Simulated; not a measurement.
# Pa⁴⁺ in [Rn] 5f1: an all-electron calculation

What are the levels of the protactinium ion Pa4+, how large are its shells, and how does its energy divide?

The numbers are computed with a radial shooting solver on a logarithmic mesh, Libxc functionals (scalar-relativistic Kohn-Sham, PBE, spin-polarised, spherical densities, point nucleus; open shells are filled with parallel spins first), except any that are marked as measured or tabulated.

### 1 The system

* element: protactinium (Z = 91)
* charge: +4
* electrons: 87
* configuration: [Rn] 5f1

Outer shells as boxes (Hund's rule):

Pa⁴⁺
```
[Rn] core
5f [↑ ][  ][  ][  ][  ][  ][  ]
```

In the logs a row gives level, spin channel, occupation and eigenvalue; Etot, Ekin, Encl (electron-nucleus), Eh (Hartree) and Exc are energies, all in hartree; err is the last residual, it the number of iterations.

### 2 Self-consistent calculation

The run's settings:

```text
Z 91
configuration [Rn] 5f1 7s0 6d0
relativity scalar-relativistic
functional pbe,pbe
spin polarised
nucleus point
c 137.035999084
```

Run with:

```
$ python run_ks.py task.json out
```

The same process makes all the runs of this session.

Standard output:

```text
1s      1   1.0000       -4156.08163860
2s      1   1.0000        -774.96016213
2p      1   3.0000        -646.01262614
3s      1   1.0000        -195.96296114
3p      1   3.0000        -160.08545017
3d      1   5.0000        -128.54264991
4s      1   1.0000         -50.61103050
4p      1   3.0000         -38.89181556
4d      1   5.0000         -26.95194621
4f      1   7.0000         -14.23280881
5s      1   1.0000         -12.23498032
5p      1   3.0000          -8.63987929
5d      1   5.0000          -4.81527895
5f      1   1.0000          -1.40622892
6s      1   1.0000          -3.00188569
6p      1   3.0000          -2.09120347
7s      1   0.0000          -1.10006718
6d      1   0.0000          -1.18678743
1s      2   1.0000       -4156.08166221
2s      2   1.0000        -774.96013760
2p      2   3.0000        -646.01260380
3s      2   1.0000        -195.95966497
3p      2   3.0000        -160.08202712
3d      2   5.0000        -128.54002050
4s      2   1.0000         -50.60883279
4p      2   3.0000         -38.89000804
4d      2   5.0000         -26.94999615
4f      2   7.0000         -14.22964329
5s      2   1.0000         -12.22366228
5p      2   3.0000          -8.62429318
5d      2   5.0000          -4.79481779
5f      2   0.0000          -1.38368446
6s      2   1.0000          -2.97895912
6p      2   3.0000          -2.07287164
7s      2   0.0000          -1.09289904
6d      2   0.0000          -1.17581290
Etot -27203.44409888505
Ekin 31891.234593529516
Encl -68655.85967096209
Eh 10022.66290619723
Exc -461.4819276497085
err 2.0151937086777143e-09
it 15
```

Run time: 0.49 s. Hardware: 1 thread of Arm Neoverse N1, shared host; peak memory 0.24 GiB.

Residual by iteration: 2.6e+01, 1.3e+01, 1.2e+00, 7.0e-01, 1.1e-01, 2.0e-02, 6.1e-03, 2.7e-04, 8.2e-06, 3.7e-06, 4.1e-06, 2.2e-07, 2.1e-08, 2.0e-09, 2.0e-09.

### 3 Radial structure

Radial moments (bohr):

| level | occupation | energy (eV) | <r> | outermost maximum (interpolated) | 90 % within | nodes |
| --- | --- | --- | --- | --- | --- | --- |
| 1s down | 1 | -113093 | 0.01386 | 0.00827 | 0.0256 | 0 |
| 1s up | 1 | -113093 | 0.01386 | 0.00827 | 0.0256 | 0 |
| 2s up | 1 | -21088 | 0.05821 | 0.0491 | 0.0909 | 1 |
| 2s down | 1 | -21088 | 0.05821 | 0.0491 | 0.0909 | 1 |
| 2p up | 3 | -17578.9 | 0.05413 | 0.0418 | 0.0885 | 0 |
| 2p down | 3 | -17578.9 | 0.05413 | 0.0418 | 0.0885 | 0 |
| 3s up | 1 | -5332.4 | 0.1502 | 0.139 | 0.221 | 2 |
| 3s down | 1 | -5332.3 | 0.1502 | 0.139 | 0.221 | 2 |
| 3p up | 3 | -4356.1 | 0.1543 | 0.141 | 0.231 | 1 |
| 3p down | 3 | -4356.1 | 0.1543 | 0.141 | 0.231 | 1 |
| 3d up | 5 | -3497.8 | 0.1403 | 0.116 | 0.217 | 0 |
| 3d down | 5 | -3497.8 | 0.1403 | 0.116 | 0.217 | 0 |
| 4s up | 1 | -1377.2 | 0.3258 | 0.309 | 0.466 | 3 |
| 4s down | 1 | -1377.1 | 0.3258 | 0.309 | 0.466 | 3 |
| 4p up | 3 | -1058.3 | 0.3506 | 0.330 | 0.506 | 2 |
| 4p down | 3 | -1058.3 | 0.3506 | 0.330 | 0.506 | 2 |
| 4d up | 5 | -733.40 | 0.3642 | 0.334 | 0.539 | 1 |
| 4d down | 5 | -733.35 | 0.3642 | 0.334 | 0.539 | 1 |
| 4f up | 7 | -387.29 | 0.3622 | 0.291 | 0.562 | 0 |
| 4f down | 7 | -387.21 | 0.3622 | 0.291 | 0.562 | 0 |
| 5s up | 1 | -332.93 | 0.6816 | 0.646 | 0.962 | 4 |
| 5s down | 1 | -332.62 | 0.6812 | 0.646 | 0.961 | 4 |
| 5p up | 3 | -235.10 | 0.7672 | 0.718 | 1.09 | 3 |
| 5p down | 3 | -234.68 | 0.7666 | 0.717 | 1.09 | 3 |
| 5d up | 5 | -131.03 | 0.9029 | 0.814 | 1.31 | 2 |
| 5d down | 5 | -130.47 | 0.9021 | 0.813 | 1.31 | 2 |
| 6s up | 1 | -81.685 | 1.476 | 1.37 | 2.08 | 5 |
| 6s down | 1 | -81.062 | 1.479 | 1.37 | 2.09 | 5 |
| 6p up | 3 | -56.905 | 1.764 | 1.62 | 2.51 | 4 |
| 6p down | 3 | -56.406 | 1.769 | 1.62 | 2.51 | 4 |
| 5f up | 1 | -38.265 | 1.383 | 1.08 | 2.17 | 1 |
| 5f down | 0 | -37.652 | 1.388 | 1.08 | 2.18 | 1 |
| 6d up | 0 | -32.294 | 2.382 | 2.12 | 3.44 | 3 |
| 6d down | 0 | -31.995 | 2.393 | 2.13 | 3.45 | 3 |
| 7s up | 0 | -29.934 | 3.090 | 2.95 | 4.30 | 6 |
| 7s down | 0 | -29.739 | 3.098 | 2.96 | 4.31 | 6 |

The radial density on a logarithmic grid:

| r (bohr) | 4πr²ρ (e/bohr) |
| --- | --- |
| 0.000641 | 11.60 |
| 0.00101 | 21.39 |
| 0.00158 | 37.53 |
| 0.00250 | 62.53 |
| 0.00394 | 94.48 |
| 0.00617 | 122.6 |
| 0.00973 | 130.3 |
| 0.0154 | 116.9 |
| 0.0242 | 129.0 |
| 0.0379 | 174.4 |
| 0.0598 | 155.6 |
| 0.0944 | 153.9 |
| 0.148 | 151.9 |
| 0.233 | 106.8 |
| 0.368 | 102.1 |
| 0.580 | 40.98 |
| 0.908 | 25.44 |
| 1.43 | 10.27 |
| 2.26 | 3.017 |
| 3.54 | 0.1227 |

Electron localisation function: r (bohr), ELF and a bar.

```
 0.000551  1.00 ##############################
 0.000869  1.00 ##############################
  0.00136  1.00 ##############################
  0.00215  1.00 ##############################
  0.00339  1.00 ##############################
  0.00534  0.99 ##############################
  0.00836  0.94 ############################
   0.0132  0.61 ##################
   0.0208  0.34 ##########
   0.0326  0.66 ####################
   0.0514  0.67 ####################
   0.0811  0.36 ###########
    0.128  0.71 #####################
    0.200  0.30 #########
    0.316  0.71 #####################
    0.498  0.33 ##########
    0.780  0.65 ####################
     1.23  0.37 ###########
     1.94  0.72 ######################
     3.06  0.18 #####
```

Slater integrals of the outer shells (eV):

| integral | shells | value |
| --- | --- | --- |
| F0 | 5f, 5f | 17.846 |
| F2 | 5f, 5f | 8.943 |
| F4 | 5f, 5f | 5.829 |
| F6 | 5f, 5f | 4.271 |
| F0 | 5f, 6p | 15.211 |
| F2 | 5f, 6p | 7.168 |
| G2 | 5f, 6p | 5.103 |
| G4 | 5f, 6p | 3.751 |
| F0 | 5f, 6s | 17.027 |
| G3 | 5f, 6s | 5.788 |

X-ray form factor f at sin θ/λ (1/Å): 0.05: 86.14, 0.15: 80.20, 0.25: 71.85, 0.4: 60.71, 0.6: 49.72, 1: 34.86, 1.5: 23.83.

### 4 Results

```
                        quantity                     value
                    total energy       -27203.4441 hartree
exchange-correlation share of it                    1.70 %
                            −T/E                    1.1723
          highest occupied level         5f up, -38.265 eV
    most extended occupied level  6p down, <r> = 1.77 bohr
 radius at density 0.001 e/bohr³                 3.46 bohr
    maxima of the radial density                         4
         ionisation energy, NIST          44.3 (theory) eV
```

**Reading.** 6 principal shells are occupied and 4 maxima appear in the radial density; where shells overlap, one shows as a shoulder or not at all. Relativity lifts −T/E to 1.172. The top level binds by 38.265 eV, 86 % of the NIST ionisation energy of 44.3 eV; the potential of a semilocal functional falls off too fast, so its top eigenvalue is too shallow. Open shells are spherical and high-spin; term and fine-structure splittings are not resolved. Spin-orbit splitting is averaged out at the scalar-relativistic level.
